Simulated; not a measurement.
Program: an electronic-structure code.

Input file:

```yaml
crystal:
  lattice:
    - [-3.128588, -5.418874, 0.0]
    - [4.692882, -2.709437, 0.0]
    - [0.0, 0.0, 5.016955]
  atoms:
    - { symbol: Al, position: [0.49637755, 0.66099197, 0.51920343] }
    - { symbol: Al, position: [0.46439259, 0.30900676, 0.97962831] }
    - { symbol: "N", position: [0.50743819, 0.65517646, 0.89680281] }
    - { symbol: "N", position: [0.48925522, 0.32217462, 0.37373217] }
    - { symbol: Al, position: [0.2504321, 0.14867307, 0.48348298] }
    - { symbol: Al, position: [0.25004234, 0.79887624, 1.01490056] }
    - { symbol: "N", position: [0.25023522, 0.11502572, 0.85698286] }
    - { symbol: "N", position: [0.25008066, 0.81622471, 0.38687819] }
    - { symbol: Al, position: [0.00399437, 0.660817, 0.51924341] }
    - { symbol: Al, position: [0.0358859, 0.3088531, 0.97950373] }
    - { symbol: "N", position: [-0.00718906, 0.65525137, 0.89681584] }
    - { symbol: "N", position: [0.01131133, 0.32188709, 0.37370434] }
    - { symbol: Al, position: [0.74991715, 0.16271192, 0.51074546] }
    - { symbol: Al, position: [0.74995966, 0.87470861, 0.99413508] }
    - { symbol: "N", position: [0.75001573, 0.19085703, 0.88400954] }
    - { symbol: "N", position: [0.75010239, 0.84384447, 0.38831139] }
    - { symbol: Ti, position: [0.75029854, 0.49566201, 0.18360773] }
basis:
  ecutwfc: 420.0
kpoints:
  mp_grid: { grid: [2, 3, 3] }
hamiltonian:
  xc: pbe
  pseudopotentials: { kind: paw, paw: { folder: soft_1 } }
scf:
  occupations: { method: fermi_dirac, width: 0.15 }
  lower_state_search: "off"
  max_iter: 81
md:
  timestep: 1
  n_steps: 25
  ensemble: nve
  temperature: 2100.0
  initial_velocities: maxwell_boltzmann
  seed: 509427
  friction: 0.005
  temperature_schedule: [{ n_steps: 10, end_temperature: 100.0 }]
```

Command:

```bash
$ dft run input.yaml --threads 1 --pin off --max-ram 3072MiB --backend cpu --events-out ev --progress --plain --runs-dir out
```

**Question.** What happens when this is run?

**Answer.** The program refused the input.

```
Error: invalid value for `md.friction`: only applies to ensemble: nvt_langevin or npt_langevin — drop it or switch ensemble
```

Cost: the PBE dynamics run behind this (17 atoms in its input) lasted 0.02 s of wall time on one thread of Arm Neoverse V2. The host was shared, so the time is rough. The program was a development build.
